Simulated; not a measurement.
# C3H6BClO: one molecule under many settings, part 2 of 2

Gaussian basis; the settings change from run to run.

### 7 SPW92/def2-mTZVPP

Set apart from the defaults: charge -1, multiplicity 2, relativity set to scalar.

in.yaml

```yaml
crystal:
  periodic: [false, false, false]
  atoms:
    - {symbol: O, position_ang: [0.560315, -1.820452, -1.056901]}
    - {symbol: C, position_ang: [0.161346, -0.812781, -0.365674]}
    - {symbol: Cl, position_ang: [0.871017, -0.883552, 1.977705]}
    - {symbol: B, position_ang: [-0.707808, -0.529209, 0.934871]}
    - {symbol: C, position_ang: [-0.614288, 1.036800, 0.468149]}
    - {symbol: C, position_ang: [0.418461, 0.633141, -0.624575]}
    - {symbol: H, position_ang: [1.215938, -1.562969, -1.724951]}
    - {symbol: H, position_ang: [-1.661957, -1.137424, 1.321835]}
    - {symbol: H, position_ang: [-1.531609, 1.418372, 0.015522]}
    - {symbol: H, position_ang: [-0.246356, 1.760686, 1.193316]}
    - {symbol: H, position_ang: [0.159072, 0.902053, -1.656995]}
    - {symbol: H, position_ang: [1.452864, 0.939935, -0.448404]}
basis:
  gaussian: {orbitals: def2-mTZVPP}
total_charge: -1
magnetization: {spin_polarized: true, initial_magnetization: 1}
hamiltonian: {xc: {name: SPW92}, pseudopotentials: {relativity: scalar}}
output: {forces: true}
```

Launch:

```bash
$ dft run in.yaml --threads 4 --pin off --events-out ev --progress --plain --max-ram 10444MiB
```

Log (excerpt; [...] marks lines left out):

```text
Functional definition: SPW92
  name "SPW92"
  cite "Dirac, Proc. Camb. Phil. Soc. 26, 376 (1930) doi:10.1017/S0305004100016108"
  cite "Slater, Phys. Rev. 81, 385 (1951) doi:10.1103/PhysRev.81.385"
  cite "Perdew & Wang, Phys. Rev. B 45, 13244 (1992) doi:10.1103/PhysRevB.45.13244"
[...]
1487 factors; their error is unknown
[...]
mean field -18400.65843407 eV, -676.2117250380 hartree, gradient 2.5e-5 eV, S^2 0.751872; 1 other end points of the search recorded, 0 dependent functions left out
[...]
reference -18400.65847163 eV, -676.2117264183 hartree; 28, 27 occupied and 129, 130 virtual orbitals, 1487 factors
Total energy: -18400.65847163 eV, -676.2117264183 hartree
Relativity: scalar
Atom 0 at     0.560315    -1.820452    -1.056901 Å, force     1.187962    -3.279383    -1.824671 eV/Å
Atom 1 at     0.161346    -0.812781    -0.365674 Å, force    -3.141970     3.610196     1.325854 eV/Å
Atom 2 at     0.871017    -0.883552     1.977705 Å, force     0.754816    -0.146599     2.209880 eV/Å
Atom 3 at    -0.707808    -0.529209     0.934871 Å, force     1.243403    -0.117607    -1.675860 eV/Å
Atom 4 at    -0.614288     1.036800     0.468149 Å, force     0.291991    -0.565096    -0.228550 eV/Å
Atom 5 at     0.418461     0.633141    -0.624575 Å, force    -0.602963    -1.015261     0.028983 eV/Å
Atom 6 at     1.215938    -1.562969    -1.724951 Å, force     0.282705     0.160829    -0.161361 eV/Å
Atom 7 at    -1.661957    -1.137424     1.321835 Å, force    -0.450155    -0.161297     0.392507 eV/Å
Atom 8 at    -1.531609     1.418372     0.015522 Å, force    -0.369367     0.160933    -0.173575 eV/Å
Atom 9 at    -0.246356     1.760686     1.193316 Å, force     0.208091     0.363479     0.366084 eV/Å
Atom 10 at     0.159072     0.902053    -1.656995 Å, force    -0.095309     0.560658    -0.513581 eV/Å
Atom 11 at     1.452864     0.939935    -0.448404 Å, force     0.690795     0.429147     0.254292 eV/Å
Dipole moment:     0.404597     0.202126    -0.731444 e Å
```

It took 2.3 s on 4 threads of Arm Neoverse V1, shared host.

Largest force 4.966 eV/Å, ⟨S²⟩ 0.752.

### 8 PBE0/aug-cc-pVTZ

Set apart from the defaults: charge +1, multiplicity 2, restricted open-shell orbitals, D3(BJ) dispersion, high accuracy.

Changes to in.yaml since step 7:

```diff
@@ -16,6 +16,7 @@
 basis:
-  gaussian: {orbitals: def2-mTZVPP}
-total_charge: -1
-magnetization: {spin_polarized: true, initial_magnetization: 1}
-hamiltonian: {xc: {name: SPW92}, pseudopotentials: {relativity: scalar}}
+  gaussian: {orbitals: aug-cc-pVTZ}
+total_charge: 1
+magnetization: {spin_polarized: false, initial_magnetization: 1}
+hamiltonian: {xc: {name: PBE0}, dispersion: d3bj}
+accuracy: high
 output: {forces: true}
```

The command is unchanged.

Log (excerpt; [...] marks lines left out):

```text
Functional definition: PBE0
  name "PBE0"
  cite "Adamo & Barone, J. Chem. Phys. 110, 6158 (1999) doi:10.1063/1.478522"
  cite "Perdew, Burke & Ernzerhof, Phys. Rev. Lett. 77, 3865 (1996) doi:10.1103/PhysRevLett.77.3865"
  parent pbe
[...]
6191 factors; integrals over basis functions are off by at most 3.4e-9 eV
[...]
mean field -18436.05870703 eV, -677.5126610739 hartree, gradient 3.8e-8 eV, S^2 0.750000; 6 other end points of the search recorded, 0 dependent functions left out
[...]
reference -18436.05871192 eV, -677.5126612535 hartree; 27, 26 occupied and 391, 392 virtual orbitals, 6191 factors
Total energy: -18436.30891766 eV, -677.5218561450 hartree
Atom 0 at     0.560315    -1.820452    -1.056901 Å, force    -0.428386     0.788895     0.872253 eV/Å
Atom 1 at     0.161346    -0.812781    -0.365674 Å, force     0.240413    -0.492970    -1.180540 eV/Å
Atom 2 at     0.871017    -0.883552     1.977705 Å, force    -1.104069     0.451148    -0.066513 eV/Å
Atom 3 at    -0.707808    -0.529209     0.934871 Å, force     1.582952    -3.075558     0.314742 eV/Å
Atom 4 at    -0.614288     1.036800     0.468149 Å, force     0.767878     2.964242    -1.067876 eV/Å
Atom 5 at     0.418461     0.633141    -0.624575 Å, force    -0.090713    -0.406955     0.256433 eV/Å
Atom 6 at     1.215938    -1.562969    -1.724951 Å, force     0.031466    -0.099724    -0.198588 eV/Å
Atom 7 at    -1.661957    -1.137424     1.321835 Å, force    -0.344738     0.472873     0.274809 eV/Å
Atom 8 at    -1.531609     1.418372     0.015522 Å, force    -0.319550    -0.495708     0.352048 eV/Å
Atom 9 at    -0.246356     1.760686     1.193316 Å, force    -0.131697    -0.225262     0.197587 eV/Å
Atom 10 at     0.159072     0.902053    -1.656995 Å, force    -0.187907     0.067323     0.098967 eV/Å
Atom 11 at     1.452864     0.939935    -0.448404 Å, force    -0.015650     0.051695     0.146679 eV/Å
Dipole moment:     0.083815     0.391646    -0.721600 e Å
```

Run time: 3.1 min. Hardware: 4 threads of Arm Neoverse V1, shared host; peak memory 7.4 GiB.

Largest force 3.473 eV/Å.

### 9 PBE0/ANO-RCC-VTZP

This run has a point charge of -1.00 e beside it, D3(BJ) dispersion.

Changes to in.yaml since step 8:

```diff
@@ -16,7 +16,4 @@
 basis:
-  gaussian: {orbitals: aug-cc-pVTZ}
-total_charge: 1
-magnetization: {spin_polarized: false, initial_magnetization: 1}
+  gaussian: {orbitals: ANO-RCC-VTZP, point_charges: [{charge: -1.00, position_ang: [6.091, 0.764, -0.447]}]}
 hamiltonian: {xc: {name: PBE0}, dispersion: d3bj}
-accuracy: high
 output: {forces: true}
```

The command is unchanged.

Log (excerpt; [...] marks lines left out):

```text
Functional definition: PBE0
  name "PBE0"
  cite "Adamo & Barone, J. Chem. Phys. 110, 6158 (1999) doi:10.1063/1.478522"
  cite "Perdew, Burke & Ernzerhof, Phys. Rev. Lett. 77, 3865 (1996) doi:10.1103/PhysRevLett.77.3865"
  parent pbe
[...]
1865 factors; their error is unknown
[...]
mean field -18487.71748313 eV, -679.4110860799 hartree, gradient 1.0e-5 eV, S^2 0.000000; 0 other end points of the search recorded, 0 dependent functions left out
[...]
reference -18487.71753477 eV, -679.4110879779 hartree; 27, 27 occupied and 241, 241 virtual orbitals, 1865 factors
Total energy: -18487.96774052 eV, -679.4202828694 hartree
Relativity: scalar
Atom 0 at     0.560315    -1.820452    -1.056901 Å, force     0.014889     0.026486    -0.090438 eV/Å
Atom 1 at     0.161346    -0.812781    -0.365674 Å, force     0.031931     0.070848    -0.078715 eV/Å
Atom 2 at     0.871017    -0.883552     1.977705 Å, force    -0.111569    -0.006019     0.044868 eV/Å
Atom 3 at    -0.707808    -0.529209     0.934871 Å, force     0.132133    -0.011553     0.002166 eV/Å
Atom 4 at    -0.614288     1.036800     0.468149 Å, force    -0.049724     0.028780     0.007634 eV/Å
Atom 5 at     0.418461     0.633141    -0.624575 Å, force     0.035616    -0.026182     0.052639 eV/Å
Atom 6 at     1.215938    -1.562969    -1.724951 Å, force     0.040802     0.006281     0.133186 eV/Å
Atom 7 at    -1.661957    -1.137424     1.321835 Å, force    -0.046870    -0.013228     0.002985 eV/Å
Atom 8 at    -1.531609     1.418372     0.015522 Å, force    -0.006048     0.004056     0.005074 eV/Å
Atom 9 at    -0.246356     1.760686     1.193316 Å, force     0.006816    -0.023827    -0.026587 eV/Å
Atom 10 at     0.159072     0.902053    -1.656995 Å, force     0.025979    -0.014884     0.034753 eV/Å
Atom 11 at     1.452864     0.939935    -0.448404 Å, force     0.009987    -0.027817    -0.016429 eV/Å
Dipole moment:     0.517238     0.209411    -1.083541 e Å
```

Run time: 14 s. Hardware: 4 threads of Arm Neoverse V1, shared host; peak memory 1.2 GiB.

Largest force 0.139 eV/Å, dipole 5.85 D.

### 10 B3LYP5/def2-SVP

Options: high accuracy.

Changes to in.yaml since step 9:

```diff
@@ -16,4 +16,5 @@
 basis:
-  gaussian: {orbitals: ANO-RCC-VTZP, point_charges: [{charge: -1.00, position_ang: [6.091, 0.764, -0.447]}]}
-hamiltonian: {xc: {name: PBE0}, dispersion: d3bj}
+  gaussian: {orbitals: def2-SVP}
+hamiltonian: {xc: {name: B3LYP5}}
+accuracy: high
 output: {forces: true}
```

The command is unchanged.

Log (excerpt; [...] marks lines left out):

```text
Functional definition: B3LYP5
  name "B3LYP5"
  cite "Stephens, Devlin, Chabalowski & Frisch, J. Phys. Chem. 98, 11623 (1994) doi:10.1021/j100096a001"
  cite "Becke, Phys. Rev. A 38, 3098 (1988) doi:10.1103/PhysRevA.38.3098"
  cite "Lee, Yang & Parr, Phys. Rev. B 37, 785 (1988) doi:10.1103/PhysRevB.37.785"
  cite "Vosko, Wilk & Nusair, Can. J. Phys. 58, 1200 (1980) doi:10.1139/p80-159"
[...]
2836 factors; integrals over basis functions are off by at most 9.4e-9 eV
[...]
mean field -18440.53997852 eV, -677.6773447638 hartree, gradient 3.7e-8 eV, S^2 0.000000; 0 other end points of the search recorded, 0 dependent functions left out
[...]
reference -18440.54002094 eV, -677.6773463225 hartree; 27, 27 occupied and 91, 91 virtual orbitals, 2836 factors
Total energy: -18440.54002094 eV, -677.6773463225 hartree
[...]
Atom 2 at     0.871017    -0.883552     1.977705 Å, force     0.330498    -0.117869     0.372398 eV/Å
Atom 3 at    -0.707808    -0.529209     0.934871 Å, force    -0.090452     0.057248    -0.040455 eV/Å
Atom 4 at    -0.614288     1.036800     0.468149 Å, force    -0.075451    -0.034277     0.070133 eV/Å
Atom 5 at     0.418461     0.633141    -0.624575 Å, force    -0.069827     0.078145    -0.001062 eV/Å
Atom 6 at     1.215938    -1.562969    -1.724951 Å, force     0.200663     0.048157    -0.202436 eV/Å
Atom 7 at    -1.661957    -1.137424     1.321835 Å, force    -0.238887    -0.118838     0.062249 eV/Å
Atom 8 at    -1.531609     1.418372     0.015522 Å, force    -0.282793     0.134612    -0.137576 eV/Å
Atom 9 at    -0.246356     1.760686     1.193316 Å, force     0.103566     0.254521     0.235846 eV/Å
Atom 10 at     0.159072     0.902053    -1.656995 Å, force    -0.050072     0.082671    -0.324981 eV/Å
Atom 11 at     1.452864     0.939935    -0.448404 Å, force     0.326911     0.100205     0.031775 eV/Å
Dipole moment:     0.389134     0.139918    -1.031937 e Å
```

Run time: 6.5 s. Hardware: 4 threads of Arm Neoverse V1, shared host; peak memory 0.57 GiB.

Largest force 0.512 eV/Å, dipole 5.34 D.

### 11 All runs side by side

```tsv
level	charge	multiplicity	geometry	functions	energy (eV)	time
BHLYP/def2-mTZVPP	0	1	relaxed	157	-18489.727	10 s
wB97X-V/def2-mTZVPP	0	1	relaxed	157	-18452.656	6.5 s
r2SCANh/def2-TZVPP	0	1	relaxed	281	-18452.131	9.5 s
wB97X/def2-TZVPP	0	1	relaxed	281	-18455.056	24 s
B3LYP/x2c-TZVPPall	0	1	relaxed	281	-18499.254	4 s
SPW92/def2-mTZVPP	-1	2	relaxed	157	-18400.658	2.3 s
PBE0/aug-cc-pVTZ	1	2	relaxed	418	-18436.309	3.1 min
PBE0/ANO-RCC-VTZP	0	1	relaxed, point charge	268	-18487.968	14 s
B3LYP5/def2-SVP	0	1	relaxed	118	-18440.540	6.5 s
```

### 12 Results

The summary covers parts 1 to 2.

| quantity | value |
| --- | --- |
| runs | 9 |
| quickest | SPW92/def2-mTZVPP, 2.3 s |
| slowest | PBE0/aug-cc-pVTZ, 3.1 min |
| spread of total energies, same state and geometry | 58.7 eV |
| dipole, same state and geometry | 5.27 to 5.55 D |

Run time spans a factor of 81, from SPW92/def2-mTZVPP to PBE0/aug-cc-pVTZ. The jobs differ in tasks and options as well as level. Total energies at one charge and spin differ by 59 eV between levels, so only differences within one level mean anything. Some of these runs are scalar-relativistic and others not, which shifts the totals of all-electron atoms past neon by several eV an atom and more; core potentials, where a basis has them, take the core out of the total altogether. At the PBE0-D4/def2-TZVP geometry and in the same state, the sound runs without point charges leave forces up to 0.57 eV/Å (BHLYP/def2-mTZVPP). At that geometry and state the dipole changes by 5 % between the lowest and highest value.
